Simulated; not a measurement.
# Al2O3: freezing in a mode, part 2 of 2

Aim: for Al2O3, freeze in mode 4 at growing amplitude.

DFT LDA, scalar-relativistic, plane waves, PAW. Earlier steps stand in the parts before.

**8. At x = 0.300 Å**

Contents of input.yaml:

```yaml
crystal:
  lattice:
    - [1.4941055293, 0.8626222295, 5.7179742698]
    - [-1.4941055293, 0.8626222295, 5.7179742698]
    - [0.0, -1.7252444591, 5.7179742698]
  atoms:
    - { symbol: Al, position: [0.8649840902, 0.8649840902, 0.6910956894] }
    - { symbol: Al, position: [0.2544250117, 0.2544250117, 0.4111252947] }
    - { symbol: O, position: [0.9228200098, 0.9228200098, 1.0699447206] }
    - { symbol: O, position: [0.4341895637, 0.4341895637, 0.3852945097] }
    - { symbol: O, position: [0.2166473679, 0.2166473679, 0.1474046392] }
basis:
  ecutwfc: 420
kpoints:
  mp_grid: { grid: [12, 12, 12] }
hamiltonian:
  xc: lda
scf:
  occupations: { method: gaussian, width: 0.05 }
output:
  forces: true
  stress: true
  eigenvalues: true
```

Run with:

```bash
dft run input.yaml --threads 2 --pin off --max-ram 5120MiB --backend cpu --events-out ev --progress --plain --runs-dir out
```

Output (excerpt; [...] marks lines left out):

```text
[...]
SCF converged after 6 iterations
Free energy (F): -2698.842806 eV
[...]
E sigma→0 (E₀):  -2698.842806 eV
Fermi energy:    9.871326 eV
[...]
--- Forces (eV/Å), atoms counted from 1 ---
  atom   1  Al    -0.00000000    -1.63806314    -0.24086756
  atom   2  Al     0.00000000     1.44820244     0.13885597
  atom   3  O      0.00000000     0.28823544     0.04177554
  atom   4  O     -0.00000000    -0.37196420    -0.26022788
  atom   5  O      0.00000000     0.27358976     0.32041949
[...]
--- Stress (GPa, compression-positive) ---
        7.272919      -0.000000       0.000000
       -0.000000      -3.982847       4.472060
        0.000000       4.472059       5.365265
  P = ⅓ Tr σ = 2.8851 GPa (28.851 kbar)
--- Band table (eV; the first three rows and the last of 476) ---
  k-point 0: bands = ["-12.0015", "-10.1206", "-8.9475", "2.7469", "3.1365", "3.7580", "3.7831", "5.6822", "5.7528", "6.8085", "6.8334", "7.8409", "11.9018", "15.2141", "15.4280", "19.6757"]
[...]
```

It took 27 s on 2 threads of Intel Xeon at 2.50GHz (Skylake/Cascade Lake), shared host; peak memory 0.63 GiB.

**9. x = -0.225 Å**

Contents of input.yaml:

```yaml
crystal:
  lattice:
    - [1.4941055293, 0.8626222295, 5.7179742698]
    - [-1.4941055293, 0.8626222295, 5.7179742698]
    - [0.0, -1.7252444591, 5.7179742698]
  atoms:
    - { symbol: Al, position: [0.7635491897, 0.7635491897, 0.8939654903] }
    - { symbol: Al, position: [0.3458335101, 0.3458335101, 0.2283082979] }
    - { symbol: O, position: [1.0086427578, 1.0086427578, 0.8982992247] }
    - { symbol: O, position: [0.4056674489, 0.4056674489, 0.4423387394] }
    - { symbol: O, position: [0.1762557761, 0.1762557761, 0.2281878227] }
basis:
  ecutwfc: 420
kpoints:
  mp_grid: { grid: [12, 12, 12] }
hamiltonian:
  xc: lda
scf:
  occupations: { method: gaussian, width: 0.05 }
output:
  forces: true
  stress: true
  eigenvalues: true
```

Run with:

```bash
dft run input.yaml --threads 2 --pin off --max-ram 5120MiB --backend cpu --events-out ev --progress --plain --runs-dir out
```

Output (excerpt; [...] marks lines left out):

```text
[...]
SCF converged after 6 iterations
Free energy (F): -2699.009916 eV
[...]
E sigma→0 (E₀):  -2699.009916 eV
Fermi energy:    9.901753 eV
[...]
--- Forces (eV/Å), atoms counted from 1 ---
  atom   1  Al     0.00000000     1.29339357     0.10540033
  atom   2  Al    -0.00000000    -1.02481633     0.03805966
  atom   3  O     -0.00000000    -0.81426672     0.03919207
  atom   4  O      0.00000000     0.00903843    -0.21908786
  atom   5  O      0.00000000     0.53664476     0.03639415
[...]
--- Stress (GPa, compression-positive) ---
       -3.509747      -0.000000       0.000000
       -0.000000       5.395101       0.751542
        0.000000       0.751541       4.067778
  P = ⅓ Tr σ = 1.9844 GPa (19.844 kbar)
--- Band table (eV; the first three rows and the last of 476) ---
  k-point 0: bands = ["-11.9983", "-10.1255", "-8.9644", "2.6685", "3.1488", "3.7623", "3.8453", "5.6697", "5.7856", "6.7343", "6.7731", "7.8325", "11.9710", "15.2609", "15.4819", "19.9058"]
[...]
```

It took 28 s on 2 threads of Intel Xeon at 2.50GHz (Skylake/Cascade Lake), shared host; peak memory 0.63 GiB.

**10. x = 0.150 Å**

Contents of input.yaml:

```yaml
crystal:
  lattice:
    - [1.4941055293, 0.8626222295, 5.7179742698]
    - [-1.4941055293, 0.8626222295, 5.7179742698]
    - [0.0, -1.7252444591, 5.7179742698]
  atoms:
    - { symbol: Al, position: [0.83600269, 0.83600269, 0.7490584896] }
    - { symbol: Al, position: [0.2805417256, 0.2805417256, 0.3588918671] }
    - { symbol: O, position: [0.947340795, 0.947340795, 1.0209031504] }
    - { symbol: O, position: [0.4260403881, 0.4260403881, 0.4015928611] }
    - { symbol: O, position: [0.2051069131, 0.2051069131, 0.1704855487] }
basis:
  ecutwfc: 420
kpoints:
  mp_grid: { grid: [12, 12, 12] }
hamiltonian:
  xc: lda
scf:
  occupations: { method: gaussian, width: 0.05 }
output:
  forces: true
  stress: true
  eigenvalues: true
```

Run with:

```bash
dft run input.yaml --threads 2 --pin off --max-ram 5120MiB --backend cpu --events-out ev --progress --plain --runs-dir out
```

Output (excerpt; [...] marks lines left out):

```text
Warning: RAYON_NUM_THREADS=2 ignored (pool sized by the plan → 2); use --threads N
[...]
Pseudopotentials: kind: paw
Pseudopotential: Al, paw, valence charge 3, recommended cutoff 420 eV (normal), Al.paw
Pseudopotential: O, paw, valence charge 6, recommended cutoff 420 eV (normal), O.paw
Functional definition: SPW92
[...]
Crystal: 5 atoms, lattice volume = 44.218 Å³
Basis set: ecut = 420 eV, 817 PW (Γ), FFT grids on a1−a3, a2−a3, a3
Bands: 17, of which v1, the nominal top of the filled ones, is band 12 counted from 1 (11 counted from 0)
Symmetry: 2 space group operations
Space group: Cm (ITA 8), of the structure as read, at distance tolerance 3.5e-5 Å
k-points: 476 of 1728 (time reversal used)
[...]
SCF iter   1: F=—  HF=-2699.244323 eV  |F-HF|=—  |Δ(HF+E_count)|=         —  Δρ=1.53e-2  dr2=9.25e-2  ethr=1.77e-3  ⟨swp⟩=5.8  Hψ=46500  notcnv=0
[...]
SCF iter   6: F=-2699.216012 eV  HF=-2699.216012 eV  |F-HF|=4.64e-9  |Δ(HF+E_count)|=   6.10e-9  Δρ=4.88e-6  dr2=6.23e-9  ethr=2.15e-10  ⟨swp⟩=2.1  Hψ=27658  notcnv=0
[...]
SCF converged after 6 iterations
Free energy (F): -2699.216012 eV
[...]
E sigma→0 (E₀):  -2699.216012 eV
Fermi energy:    9.908137 eV
[...]
--- Forces (eV/Å), atoms counted from 1 ---
  atom   1  Al    -0.00000000    -0.78689539    -0.03232887
  atom   2  Al     0.00000000     0.72549085     0.03067051
  atom   3  O      0.00000000     0.27767051     0.01306953
  atom   4  O     -0.00000000    -0.17326471    -0.07573366
  atom   5  O     -0.00000000    -0.04299912     0.06428193
[...]
--- Stress (GPa, compression-positive) ---
        3.409956      -0.000000       0.000000
       -0.000000      -2.600730       1.620534
        0.000000       1.620533       1.431211
  P = ⅓ Tr σ = 0.7468 GPa (7.468 kbar)
--- Band table (eV; the first three rows and the last of 476) ---
  k-point 0: bands = ["-11.9893", "-10.1391", "-8.9771", "2.6409", "3.1733", "3.7922", "3.8040", "5.7055", "5.7495", "6.6949", "6.7222", "7.7708", "12.0455", "15.3163", "15.5245", "19.8943"]
[...]
```

Wall time 27 s (2 threads of Intel Xeon at 2.50GHz (Skylake/Cascade Lake), shared host); peak memory 0.63 GiB.

**11. Point x = -0.075 Å**

Contents of input.yaml:

```yaml
crystal:
  lattice:
    - [1.4941055293, 0.8626222295, 5.7179742698]
    - [-1.4941055293, 0.8626222295, 5.7179742698]
    - [0.0, -1.7252444591, 5.7179742698]
  atoms:
    - { symbol: Al, position: [0.7925305898, 0.7925305898, 0.83600269] }
    - { symbol: Al, position: [0.3197167963, 0.3197167963, 0.2805417256] }
    - { symbol: O, position: [0.9841219727, 0.9841219727, 0.947340795] }
    - { symbol: O, position: [0.4138166246, 0.4138166246, 0.4260403881] }
    - { symbol: O, position: [0.1877962309, 0.1877962309, 0.2051069131] }
basis:
  ecutwfc: 420
kpoints:
  mp_grid: { grid: [12, 12, 12] }
hamiltonian:
  xc: lda
scf:
  occupations: { method: gaussian, width: 0.05 }
output:
  forces: true
  stress: true
  eigenvalues: true
```

Run with:

```bash
dft run input.yaml --threads 2 --pin off --max-ram 5120MiB --backend cpu --events-out ev --progress --plain --runs-dir out
```

Output (excerpt; [...] marks lines left out):

```text
Warning: RAYON_NUM_THREADS=2 ignored (pool sized by the plan → 2); use --threads N
[...]
Pseudopotentials: kind: paw
Pseudopotential: Al, paw, valence charge 3, recommended cutoff 420 eV (normal), Al.paw
Pseudopotential: O, paw, valence charge 6, recommended cutoff 420 eV (normal), O.paw
Functional definition: SPW92
[...]
Crystal: 5 atoms, lattice volume = 44.218 Å³
Basis set: ecut = 420 eV, 817 PW (Γ), FFT grids on a1−a3, a2−a3, a3
Bands: 17, of which v1, the nominal top of the filled ones, is band 12 counted from 1 (11 counted from 0)
Symmetry: 2 space group operations
Space group: Cm (ITA 8), of the structure as read, at distance tolerance 3.5e-5 Å
k-points: 476 of 1728 (time reversal used)
[...]
SCF iter   1: F=—  HF=-2699.342249 eV  |F-HF|=—  |Δ(HF+E_count)|=         —  Δρ=1.53e-2  dr2=9.21e-2  ethr=1.77e-3  ⟨swp⟩=5.7  Hψ=46407  notcnv=0
[...]
SCF iter   6: F=-2699.314057 eV  HF=-2699.314057 eV  |F-HF|=4.92e-9  |Δ(HF+E_count)|=   7.93e-9  Δρ=5.28e-6  dr2=6.88e-9  ethr=2.41e-10  ⟨swp⟩=2.1  Hψ=27694  notcnv=0
[...]
SCF converged after 6 iterations
Free energy (F): -2699.314057 eV
[...]
E sigma→0 (E₀):  -2699.314057 eV
Fermi energy:    9.917589 eV
[...]
--- Forces (eV/Å), atoms counted from 1 ---
  atom   1  Al     0.00000000     0.40220686     0.00323456
  atom   2  Al    -0.00000000    -0.35307713     0.00561697
  atom   3  O     -0.00000000    -0.22550940     0.00415957
  atom   4  O      0.00000000     0.05079110    -0.02248304
  atom   5  O      0.00000000     0.12558374     0.00942679
[...]
--- Stress (GPa, compression-positive) ---
       -1.412744      -0.000000      -0.000000
       -0.000000       1.608009      -0.215750
       -0.000000      -0.215750       0.396536
  P = ⅓ Tr σ = 0.1973 GPa (1.973 kbar)
--- Band table (eV; the first three rows and the last of 476) ---
  k-point 0: bands = ["-11.9861", "-10.1444", "-8.9850", "2.6135", "3.1832", "3.7973", "3.8114", "5.7168", "5.7474", "6.6673", "6.6846", "7.7503", "12.0849", "15.3442", "15.5532", "20.0138"]
[...]
```

Wall time 28 s (2 threads of Intel Xeon at 2.50GHz (Skylake/Cascade Lake), shared host); peak memory 0.63 GiB.

**12. At x = 0.263 Å**

Contents of input.yaml:

```yaml
crystal:
  lattice:
    - [1.4941055293, 0.8626222295, 5.7179742698]
    - [-1.4941055293, 0.8626222295, 5.7179742698]
    - [0.0, -1.7252444591, 5.7179742698]
  atoms:
    - { symbol: Al, position: [0.8577387401, 0.8577387401, 0.7055863894] }
    - { symbol: Al, position: [0.2609541902, 0.2609541902, 0.3980669378] }
    - { symbol: O, position: [0.9289502061, 0.9289502061, 1.0576843281] }
    - { symbol: O, position: [0.4321522698, 0.4321522698, 0.3893690976] }
    - { symbol: O, position: [0.2137622542, 0.2137622542, 0.1531748665] }
basis:
  ecutwfc: 420
kpoints:
  mp_grid: { grid: [12, 12, 12] }
hamiltonian:
  xc: lda
scf:
  occupations: { method: gaussian, width: 0.05 }
output:
  forces: true
  stress: true
  eigenvalues: true
```

Run with:

```bash
dft run input.yaml --threads 2 --pin off --max-ram 5120MiB --backend cpu --events-out ev --progress --plain --runs-dir out
```

Output (excerpt; [...] marks lines left out):

```text
[...]
SCF converged after 6 iterations
Free energy (F): -2698.956012 eV
[...]
E sigma→0 (E₀):  -2698.956012 eV
Fermi energy:    9.882719 eV
[...]
--- Forces (eV/Å), atoms counted from 1 ---
  atom   1  Al    -0.00000000    -1.41296304    -0.16358674
  atom   2  Al     0.00000000     1.27052965     0.10384731
  atom   3  O      0.00000000     0.31219247     0.03399471
  atom   4  O     -0.00000000    -0.32399205    -0.20755806
  atom   5  O      0.00000000     0.15422789     0.23325710
[...]
--- Stress (GPa, compression-positive) ---
        6.297611      -0.000000       0.000000
       -0.000000      -3.787583       3.668889
        0.000000       3.668887       4.176668
  P = ⅓ Tr σ = 2.2289 GPa (22.289 kbar)
--- Band table (eV; the first three rows and the last of 476) ---
  k-point 0: bands = ["-11.9978", "-10.1258", "-8.9564", "2.7143", "3.1476", "3.7693", "3.7900", "5.6867", "5.7523", "6.7741", "6.8030", "7.8211", "11.9443", "15.2439", "15.4558", "19.7304"]
[...]
```

Run time: 28 s. Hardware: 2 threads of Intel Xeon at 2.50GHz (Skylake/Cascade Lake), shared host; peak memory 0.63 GiB.

**13. Results of the scan**

All points in order; energies are free energies above the reference cell:

```
 x (Å)  ΔE (meV/cell)  force along the mode (eV/Å)  pressure (GPa)  gap on the mesh (eV)
-0.300          617.8                        4.288             3.7                  3.96
-0.225          340.3                        3.122             2.0                  4.14
-0.150          148.0                        2.017             0.8                  4.26
-0.075           36.2                        0.975             0.2                  4.33
 0.000            0.0                        0.000             0.0                  4.36
 0.075           34.4                       -0.907             0.2                  4.34
 0.150          134.2                       -1.741             0.7                  4.27
 0.225          293.8                       -2.501             1.7                  4.18
 0.263          394.2                       -2.852             2.2                  4.12
 0.300          507.4                       -3.183             2.9                  4.06
```

**14. Summary of results**

The summary covers parts 1 to 2.

| quantity | value |
| --- | --- |
| harmonic wavenumber of the mode | 231 cm⁻¹ |
| the same from the force at an amplitude of 0.075 Å | 231 cm⁻¹ |

**Reading.** The force at the smallest amplitude gives 231 cm⁻¹ against 231 cm⁻¹ from the phonon run, so the curve is close to a parabola there. The undisturbed cell stays the lowest of the sampled points. The gap on the mesh stays between 3.96 and 4.36 eV.
